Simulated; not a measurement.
# KCl (database structure): how the settings move a relaxation

Question: which choices in the input matter for KCl (database structure)?

Program: an electronic-structure code. Level of theory: reference: DFT PBE, plane waves, PAW, scalar-relativistic, no spin polarisation. These are calculated values, not measurements.

## (1) The structure to begin with

Symmetry: Fm-3m, No. 225, cubic system. Conventional cell: a = 6.230 Å, b = 6.230 Å, c = 6.230 Å, α = 90.00°, β = 90.00°, γ = 90.00°. Around K (site symmetry m-3m) lie 6 Cl at 3.11 Å. Cl (site symmetry m-3m) has 6 K at 3.11 Å as nearest neighbours.

Coordinates:

```cif
data_structure
_symmetry_space_group_name_H-M 'P 1'
_symmetry_Int_Tables_number 1
_cell_length_a 4.4050
_cell_length_b 4.4050
_cell_length_c 4.4050
_cell_angle_alpha 60.000
_cell_angle_beta 60.000
_cell_angle_gamma 60.000
_cell_volume 60.44
loop_
_atom_site_label
_atom_site_type_symbol
_atom_site_fract_x
_atom_site_fract_y
_atom_site_fract_z
_atom_site_occupancy
K1 K 0.00000 0.00000 0.00000 1
Cl1 Cl 0.50000 0.50000 0.50000 1
```

## (2) Baseline

Input file input.yaml:

```yaml
crystal:
  lattice:
    - [0.0, 3.11481042, 3.11481042]
    - [3.11481042, 0.0, 3.11481042]
    - [3.11481042, 3.11481042, 0.0]
  atoms:
    - { symbol: K, position: [0.0, 0.0, 0.0] }
    - { symbol: Cl, position: [0.5, 0.5, 0.5] }
  symmetry: { tolerance: 0.0003 }
kpoints:
  mp_grid: { grid: [5, 5, 5], shift: [0, 0, 0] }
magnetization:
  spin_polarized: false
scf:
  occupations: { method: fermi_dirac }
hamiltonian:
  pseudopotentials: { kind: paw }
  xc: pbe
basis:
  ecutwfc: 420
output:
  forces: true
  stress: true
  eigenvalues: true
relax:
  max_steps: 40
  cell: {}
```

The run is started by

```bash
$ dft run input.yaml --threads 1 --pin off --max-ram 2560MiB --backend cpu --events-out ev --progress --plain --runs-dir out
```

The log of the run, cut to the lines that bear on the results:

```text
Warning: RAYON_NUM_THREADS=1 ignored (pool sized by the plan → 1); use --threads N
[...]
Pseudopotentials: kind: paw
Pseudopotential: K, paw, valence charge 9, recommended cutoff 420 eV (normal), K.paw
Pseudopotential: Cl, paw, valence charge 7, recommended cutoff 420 eV (normal), Cl.paw
Functional definition: PBE
[...]
Crystal: 2 atoms, lattice volume = 60.440 Å³
Basis set: ecut = 420 eV, 1243 PW (Γ), exchange–correlation on 60×60×60 points (8 copies of the dense FFT grid, shifted against one another)
Bands: 12, of which v1, the nominal top of the filled ones, is band 8 counted from 1 (7 counted from 0)
Symmetry: 48 space group operations
Space group: Fm-3m (ITA 225), of the structure as read, at distance tolerance 1.2e-3 Å
[...]
  P = ⅓ Tr σ = 0.0051 GPa (0.051 kbar)
--- Band table (eV; the first three rows and the last of 10) ---
  k-point 0: bands = ["-26.7123", "-11.4890", "-10.1727", "-10.1727", "-10.1727", "0.5831", "0.5831", "0.5831", "5.6311", "8.9201", "8.9201", "8.9201"]
[...]
--- Relaxed structure (4 steps of the walk, 4 accepted, 1 SCFs on fresh bases) ---
  F+E_penalty+E_count = -2621.22609553 eV   max|allowed force component| = 3.558e-30 eV/Å   (the final SCF, on the basis selected at the relaxed cell)
  cell:  # Å, volume = 64.9535 Å³
    - [7.000663771180447e-35, 3.1904910881756003, 3.1904910881756003]
    - [3.1904910881756003, -4.076298202236524e-34, 3.1904910881756003]
    - [3.1904910881756003, 3.1904910881756003, 5.158516329981632e-34]
  atoms:
    - { symbol: K, position: [-1.932230301208238e-36, 4.1864989860412476e-36, 3.864460602441959e-36] }
    - { symbol: Cl, position: [0.5, 0.5, 0.5] }
```

Run time: 3.5 s. Hardware: 1 thread of Arm Neoverse V1, shared host; peak memory 0.29 GiB.

## (3) Changed: occupations.method cold, occupations.width 0.01, xc lda

input.yaml: that of step 2 with these lines changed.

```diff
@@ -14,6 +14,6 @@
 scf:
-  occupations: { method: fermi_dirac }
+  occupations: { method: cold, width: 0.01 }
 hamiltonian:
   pseudopotentials: { kind: paw }
-  xc: pbe
+  xc: lda
 basis:
@@ -24,2 +24,6 @@
   eigenvalues: true
+  write_density: true
+  write_potential: true
+  elf: true
+  volumetric_format: npy
 relax:
```

The run is started by

```bash
$ dft run input.yaml --threads 1 --pin off --max-ram 2560MiB --backend cpu --events-out ev --progress --plain --runs-dir out
```

The log of the run:

```text
Warning: RAYON_NUM_THREADS=1 ignored (pool sized by the plan → 1); use --threads N
Engine: dft, aarch64-unknown-linux-gnu
[... 3 set-up lines as earlier in the session ...]
Functional definition: SPW92
  exchange = slater_x
  correlation = pw_c
Crystal: 2 atoms, lattice volume = 60.440 Å³
Basis set: ecut = 420 eV, 1243 PW (Γ)
Bands: 12, of which v1, the nominal top of the filled ones, is band 8 counted from 1 (7 counted from 0)
[... 2 set-up lines as earlier in the session ...]
k-points: 10 of 125
Non-local potential: K, projectors of the file, l = 0: 3, l = 1: 2, l = 2: 2
Non-local potential: Cl, projectors of the file, l = 0: 2, l = 1: 2, l = 2: 2
PAW form: soft (Blöchl's): semilocal exchange-correlation on the pseudo side does not see the compensation charge
PAW frozen core: K, regenerated for the run's functional, and the local potential with it (the file was generated under x = pbe(κ = 0.804, μ = 0.2195149727645171), c = pbe(β = 0.06672455060314922))
PAW frozen core: Cl, regenerated for the run's functional, and the local potential with it (the file was generated under x = pbe(κ = 0.804, μ = 0.2195149727645171), c = pbe(β = 0.06672455060314922))
PAW one-centre angular grid: K, 110 points (default); XC on 64 Gauss nodes
PAW one-centre angular grid: Cl, 110 points (default); XC on 64 Gauss nodes
Initial density: superposition of atomic densities (neutral atoms: chi_scale 0, normalization atom), corrected by the library's trained network
Initial wavefunctions: pseudopotential atomic-orbital guess
Functional: x = slater, c = lda
SCF iter   1: F=—  HF=-2544.278624 eV  |F-HF|=—  |Δ(HF+E_count)|=         —  Δρ=6.23e-3  dr2=2.26e-2  ethr=1.77e-3  ⟨swp⟩=6.4  Hψ=787  notcnv=0
preconditioner: auto → none  [insulator: Δε(μ)=4.725 eV  Ē_g=14.919 eV  σ=0.010 eV  W_gap=1.00  n_scr=14 (ndim 8)  ℏωp=17.9 eV  f_vac=0.077  D(μ)=0.00/eV (n_scr^D=0)  ε∞_Penn≈2.4]
SCF iter   2: F=—  HF=-2544.270564 eV  |F-HF|=—  |Δ(HF+E_count)|=   8.06e-3  S|Δr|=    0.00e0  Δρ=2.82e-3  dr2=2.07e-3  ethr=1.41e-4  ⟨swp⟩=2.2  Hψ=273  notcnv=0
SCF iter   3: F=—  HF=-2544.269924 eV  |F-HF|=—  |Δ(HF+E_count)|=   6.40e-4  S|Δr|=    0.00e0  Δρ=8.97e-4  dr2=2.74e-4  ethr=1.29e-5  ⟨swp⟩=3.0  Hψ=230  notcnv=0
SCF iter   4: F=—  HF=-2544.269841 eV  |F-HF|=—  |Δ(HF+E_count)|=   8.30e-5  S|Δr|=    0.00e0  Δρ=8.31e-5  dr2=3.87e-6  ethr=1.71e-6  ⟨swp⟩=2.1  Hψ=159  notcnv=0
SCF iter   5: F=—  HF=-2544.269843 eV  |F-HF|=—  |Δ(HF+E_count)|=   2.17e-6  S|Δr|=    0.00e0  Δρ=1.61e-5  dr2=3.36e-8  ethr=6.25e-10  ⟨swp⟩=6.4  Hψ=723  notcnv=0
SCF iter   6: F=-2544.269843 eV  HF=-2544.269843 eV  |F-HF|=4.47e-10  |Δ(HF+E_count)|=   8.19e-9  S|Δr|=    0.00e0  Δρ=1.48e-6  dr2=9.36e-10  ethr=2.10e-10  ⟨swp⟩=5.0  Hψ=635  notcnv=0
SCF 1 converged in 6 iterations: F = -2544.269843 eV  dr2 = 9.36e-10
relax step   1: F+E_penalty+E_count = -2544.26984296 eV  Δ(F+E_penalty+E_count) = +0.000e0 eV  max|allowed force component| = 6.459e-30 eV/Å  Δτ_max = 0.0000 Å  P = -1.504 GPa  Ω = 60.440 Å³  (6 SCF iters, dr2 threshold 1.00e-7 eV, accepted)
Crystal: 2 atoms, lattice volume = 57.858 Å³
Basis set: ecut = 420 eV, 1139 PW (Γ)
Initial density: handed on by an earlier stage of this run
Initial wavefunctions: those handed on with the density
iter 1 solved again at ethr=9.55e-6 eV; its pass at ethr=3.10e-3 eV (dr2=1.53e-3 eV) is discarded
SCF iter   1: F=—  HF=-2544.288660 eV  |F-HF|=—  |Δ(HF+E_count)|=         —  Δρ=1.12e-3  dr2=1.62e-3  ethr=9.55e-6  ⟨swp⟩=1.6  Hψ=880  notcnv=0
preconditioner: auto → none  [insulator: Δε(μ)=4.960 eV  Ē_g=15.089 eV  σ=0.010 eV  W_gap=1.00  n_scr=14 (ndim 8)  ℏωp=18.3 eV  f_vac=0.044  D(μ)=0.00/eV (n_scr^D=0)  ε∞_Penn≈2.5]
SCF iter   2: F=—  HF=-2544.287983 eV  |F-HF|=—  |Δ(HF+E_count)|=   6.78e-4  S|Δr|=    0.00e0  Δρ=5.69e-4  dr2=1.57e-4  ethr=9.55e-6  ⟨swp⟩=2.8  Hψ=230  notcnv=0
SCF iter   3: F=—  HF=-2544.287943 eV  |F-HF|=—  |Δ(HF+E_count)|=   3.99e-5  S|Δr|=    0.00e0  Δρ=2.00e-4  dr2=2.16e-5  ethr=9.79e-7  ⟨swp⟩=2.0  Hψ=150  notcnv=0
SCF iter   4: F=—  HF=-2544.287940 eV  |F-HF|=—  |Δ(HF+E_count)|=   3.09e-6  S|Δr|=    0.00e0  Δρ=8.53e-5  dr2=4.97e-6  ethr=1.35e-7  ⟨swp⟩=1.0  Hψ=120  notcnv=0
SCF iter   5: F=—  HF=-2544.287938 eV  |F-HF|=—  |Δ(HF+E_count)|=   1.20e-6  S|Δr|=    0.00e0  Δρ=1.77e-5  dr2=2.17e-7  ethr=3.11e-8  ⟨swp⟩=2.3  Hψ=194  notcnv=0
SCF iter   6: F=-2544.287938 eV  HF=-2544.287938 eV  |F-HF|=1.60e-9  |Δ(HF+E_count)|=   8.24e-9  S|Δr|=    0.00e0  Δρ=2.49e-6  dr2=4.09e-9  ethr=1.25e-9  ⟨swp⟩=8.0  Hψ=774  notcnv=0
SCF 2 converged in 6 iterations: F = -2544.287938 eV  dr2 = 4.09e-9
relax step   2: F+E_penalty+E_count = -2544.28793841 eV  Δ(F+E_penalty+E_count) = -1.810e-2 eV  max|allowed force component| = 1.775e-29 eV/Å  Δτ_max = 0.0000 Å  P = -0.697 GPa  Ω = 57.858 Å³  energy of the carried Pulay correction = +5.539e-5 eV  (6 SCF iters, dr2 threshold 2.00e-7 eV, accepted)
Crystal: 2 atoms, lattice volume = 55.799 Å³
Basis set: ecut = 420 eV, 1067 PW (Γ)
iter 1 solved again at ethr=5.77e-6 eV; its pass at ethr=3.10e-3 eV (dr2=9.24e-4 eV) is discarded
SCF iter   1: F=—  HF=-2544.292296 eV  |F-HF|=—  |Δ(HF+E_count)|=         —  Δρ=9.18e-4  dr2=1.00e-3  ethr=5.77e-6  ⟨swp⟩=1.6  Hψ=884  notcnv=0
preconditioner: auto → none  [insulator: Δε(μ)=5.103 eV  Ē_g=15.173 eV  σ=0.010 eV  W_gap=1.00  n_scr=14 (ndim 8)  ℏωp=18.6 eV  f_vac=0.040  D(μ)=0.00/eV (n_scr^D=0)  ε∞_Penn≈2.5]
SCF iter   2: F=—  HF=-2544.291867 eV  |F-HF|=—  |Δ(HF+E_count)|=   4.29e-4  S|Δr|=    0.00e0  Δρ=4.54e-4  dr2=9.46e-5  ethr=5.77e-6  ⟨swp⟩=2.3  Hψ=222  notcnv=0
SCF iter   3: F=—  HF=-2544.291845 eV  |F-HF|=—  |Δ(HF+E_count)|=   2.24e-5  S|Δr|=    0.00e0  Δρ=1.58e-4  dr2=1.29e-5  ethr=5.91e-7  ⟨swp⟩=2.0  Hψ=150  notcnv=0
SCF iter   4: F=—  HF=-2544.291842 eV  |F-HF|=—  |Δ(HF+E_count)|=   2.60e-6  S|Δr|=    0.00e0  Δρ=2.71e-5  dr2=3.59e-7  ethr=8.05e-8  ⟨swp⟩=1.9  Hψ=171  notcnv=0
SCF iter   5: F=-2544.291842 eV  HF=-2544.291842 eV  |F-HF|=5.95e-9  |Δ(HF+E_count)|=   6.15e-8  S|Δr|=    0.00e0  Δρ=5.73e-6  dr2=1.03e-8  ethr=1.25e-9  ⟨swp⟩=9.0  Hψ=833  notcnv=0
SCF 3 converged in 5 iterations: F = -2544.291842 eV  dr2 = 1.03e-8
relax step   3: F+E_penalty+E_count = -2544.29184214 eV  Δ(F+E_penalty+E_count) = -3.904e-3 eV  max|allowed force component| = 3.468e-30 eV/Å  Δτ_max = 0.0000 Å  P = +0.127 GPa  Ω = 55.799 Å³  energy of the carried Pulay correction = +1.013e-4 eV  (5 SCF iters, dr2 threshold 2.00e-7 eV, accepted)
Crystal: 2 atoms, lattice volume = 56.107 Å³
iter 1 solved again at ethr=1.16e-7 eV; its pass at ethr=3.10e-3 eV (dr2=1.86e-5 eV) is discarded
SCF iter   1: F=—  HF=-2544.291960 eV  |F-HF|=—  |Δ(HF+E_count)|=         —  Δρ=1.39e-4  dr2=2.29e-5  ethr=1.16e-7  ⟨swp⟩=2.0  Hψ=841  notcnv=0
preconditioner: auto → none  [insulator: Δε(μ)=5.114 eV  Ē_g=15.160 eV  σ=0.010 eV  W_gap=1.00  n_scr=14 (ndim 8)  ℏωp=18.5 eV  f_vac=0.044  D(μ)=0.00/eV (n_scr^D=0)  ε∞_Penn≈2.5]
SCF iter   2: F=—  HF=-2544.291950 eV  |F-HF|=—  |Δ(HF+E_count)|=   1.00e-5  S|Δr|=    0.00e0  Δρ=6.86e-5  dr2=2.15e-6  ethr=1.16e-7  ⟨swp⟩=2.0  Hψ=182  notcnv=0
SCF iter   3: F=—  HF=-2544.291949 eV  |F-HF|=—  |Δ(HF+E_count)|=   5.96e-7  S|Δr|=    0.00e0  Δρ=2.39e-5  dr2=2.94e-7  ethr=1.34e-8  ⟨swp⟩=2.0  Hψ=150  notcnv=0
SCF iter   4: F=-2544.291949 eV  HF=-2544.291949 eV  |F-HF|=7.59e-10  |Δ(HF+E_count)|=   7.28e-8  S|Δr|=    0.00e0  Δρ=4.17e-6  dr2=8.83e-9  ethr=2.52e-10  ⟨swp⟩=8.1  Hψ=778  notcnv=0
SCF 4 converged in 4 iterations: F = -2544.291949 eV  dr2 = 8.83e-9
relax step   4: F+E_penalty+E_count = -2544.29194889 eV  Δ(F+E_penalty+E_count) = -1.067e-4 eV  max|allowed force component| = 3.369e-30 eV/Å  Δτ_max = 0.0000 Å  P = -0.008 GPa  Ω = 56.107 Å³  energy of the carried Pulay correction = +9.436e-5 eV  (4 SCF iters, dr2 threshold 4.04e-8 eV, accepted)
Initial wavefunctions: pseudopotential atomic-orbital guess (no wavefunctions were taken with the density)
iter 1 solved again at ethr=1.22e-6 eV; its pass at ethr=3.10e-3 eV (dr2=1.94e-4 eV) is discarded
SCF iter   1: F=—  HF=-2544.291870 eV  |F-HF|=—  |Δ(HF+E_count)|=         —  Δρ=4.46e-5  dr2=1.40e-7  ethr=1.22e-6  ⟨swp⟩=2.6  Hψ=1047  notcnv=0
eigensolver tolerance schedule: the retry pair's looser diagonalisation over-reported the residual by 1391.94 of it (diagonalisation noise at 1.20 of the residual, at the tolerance the schedule requests for it); recorded, not acted on — ethr = c·dr2/N_el stays at c = 1.0e-1
preconditioner: auto → none  [insulator: Δε(μ)=5.110 eV  Ē_g=15.160 eV  σ=0.010 eV  W_gap=1.00  n_scr=14 (ndim 8)  ℏωp=18.5 eV  f_vac=0.042  D(μ)=0.00/eV (n_scr^D=0)  ε∞_Penn≈2.5]
SCF iter   2: F=—  HF=-2544.291874 eV  |F-HF|=—  |Δ(HF+E_count)|=   4.54e-6  S|Δr|=    0.00e0  Δρ=2.16e-5  dr2=3.14e-8  ethr=8.72e-10  ⟨swp⟩=2.5  Hψ=217  notcnv=0
SCF iter   3: F=—  HF=-2544.291874 eV  |F-HF|=—  |Δ(HF+E_count)|=   2.80e-9  S|Δr|=    0.00e0  Δρ=3.73e-6  dr2=6.98e-9  ethr=1.97e-10  ⟨swp⟩=2.1  Hψ=190  notcnv=0
SCF iter   4: F=—  HF=-2544.291874 eV  |F-HF|=—  |Δ(HF+E_count)|=   2.27e-9  S|Δr|=    0.00e0  Δρ=4.92e-7  dr2=4.15e-11  ethr=4.36e-11  ⟨swp⟩=2.0  Hψ=162  notcnv=0
SCF iter   5: F=-2544.291874 eV  HF=-2544.291874 eV  |F-HF|=4.55e-13  |Δ(HF+E_count)|=  1.09e-11  S|Δr|=    0.00e0  Δρ=1.28e-7  dr2=2.27e-12  ethr=1.00e-12  ⟨swp⟩=5.0  Hψ=462  notcnv=0
SCF 5 converged in 5 iterations: F = -2544.291874 eV  dr2 = 2.27e-12
relax step   5: F+E_penalty+E_count = -2544.29187445 eV  Δ(F+E_penalty+E_count) = +7.444e-5 eV  max|allowed force component| = 2.942e-30 eV/Å  Δτ_max = 0.0000 Å  P = -0.009 GPa  Ω = 56.107 Å³  stress off target by 9.27e-3 GPa  SCF on the basis re-selected at this cell (its energy is not comparable with the rows above)  (5 SCF iters)
basis re-selected at this cell: Δ(F+E_penalty+E_count) = +7.444e-5 eV, ΔP = -0.001 GPa vs the last step (what re-selecting the basis moved, of the pressure what is left beyond the Pulay correction that the steps carried, after the strain that the cell walked since its last selection, with what the two solves' SCF thresholds leave and, on support functions, any second-order correction that the steps lacked; it is no measure of the basis error at this ecutwfc). This SCF's stress stands 9.27e-3 GPa from its target on what of the cell is left free (relax.cell.stress_tol is 5.00e-2 GPa) and its largest allowed force component is 2.94e-30 eV/Å (relax.f_tol is 1.00e-2 eV/Å): within both
SCF converged after 5 iterations
Stability not checked: this state was not tested for a lower state beside it, because cold or Methfessel-Paxton smearing, or corrected tetrahedra, fill the levels in a way that the test cannot read (fill_not_monotonic; see scf.lower_state_search)
Free energy (F): -2544.291874 eV
Harris-Foulkes:  -2544.291874 eV  (|F-HF|=4.55e-13)
Internal energy: -2544.291874 eV  (E = F + TS)
E sigma→0 (E₀):  -2544.291874 eV
Fermi energy:    3.902433 eV
Step filling:    the computed levels leave a gap of 5.1103 eV = 511.0 smearing widths at the electron count; against every level under it full and every level over it empty, smearing changes F+E_penalty+E_count by +0.00e0 meV and its σ→0 estimate by +0.00e0 meV
--- Per-component energies (eV) ---
  E_band       = -121.517769
  E_kinetic    = 416.120234
  E_local      = -791.531827  (includes V_loc(G=0)·N_el)
  E_nonlocal   = 45.650607
  E_hartree    = 261.502043
  E_xc         = -239.643837
  E_vxc        = -285.976207  (∫ρ·V_xc dr)
  E_paw        = -1368.007420  (= ΣΔE_a)
  E_vpaw       = -28.784758  (= ΣTr[D̂ρ^β])
  E_aug_tail   = 0.000096  (compensation charges beyond the density's cutoff)
  E_ewald      = -868.829762
  E_core_change = 0.447992  (= ΣΔE_core)
  E_smearing   = -0.000000  (= −TS)
  E_closure    = 0.000000  (closes the sum)
  Σ components = -2544.291874   (vs F -2544.291874, Δ=0.00e0)
--- Forces (eV/Å), atoms counted from 1 ---
  atom   1  K     -0.00000000     0.00000000     0.00000000
  atom   2  Cl     0.00000000    -0.00000000    -0.00000000
  max |Σ_I F_I| component: 5.26e-30 eV/Å
--- Stress (GPa, compression-positive) ---
       -0.009266      -0.000000      -0.000000
       -0.000000      -0.009266      -0.000000
       -0.000000      -0.000000      -0.009266
  P = ⅓ Tr σ = -0.0093 GPa (-0.093 kbar)
--- Band table (eV; the first three rows and the last of 10) ---
  k-point 0: bands = ["-25.3127", "-10.8465", "-8.9730", "-8.9730", "-8.9730", "1.3402", "1.3402", "1.3402", "6.4505", "9.4388", "9.4388", "9.4388"]
  k-point 1: bands = ["-25.3057", "-10.9392", "-8.9776", "-8.9776", "-8.8556", "0.7958", "1.1770", "1.1770", "7.4280", "9.2485", "9.9880", "9.9880"]
  k-point 2: bands = ["-25.2944", "-11.0713", "-8.9849", "-8.9849", "-8.6814", "0.1090", "0.9345", "0.9345", "8.6559", "9.7904", "11.4043", "11.4043"]
  k-point 9: bands = ["-25.2881", "-10.8831", "-9.1028", "-9.0895", "-8.8501", "0.5043", "0.8616", "0.8870", "8.6714", "9.5979", "10.8890", "11.8667"]
--- Relaxed structure (4 steps of the walk, 4 accepted, 1 SCFs on fresh bases) ---
  F+E_penalty+E_count = -2544.29187445 eV   max|allowed force component| = 2.942e-30 eV/Å   (the final SCF, on the basis selected at the relaxed cell)
  cell:  # Å, volume = 56.1067 Å³
    - [-1.0381820517024765e-33, 3.0385161808502645, 3.0385161808502645]
    - [3.0385161808502645, 1.3089325814770719e-33, 3.0385161808502645]
    - [3.0385161808502645, 3.0385161808502645, -2.387866735149634e-34]
  atoms:
    - { symbol: K, position: [3.864460602777247e-36, -3.5424222192466406e-36, -3.542422219289843e-36] }
    - { symbol: Cl, position: [0.5, 0.5, 0.5] }
```

Run time: 3.3 s. Hardware: 1 thread of Arm Neoverse V1, shared host; peak memory 0.28 GiB.

A change of functional puts the total energy on another scale; the gap on the mesh goes from 5.05 to 5.11 eV and the final volume goes from 64.95 to 56.11 Å³. The smearing changed too.

(Part 1 of 3 ends here.)
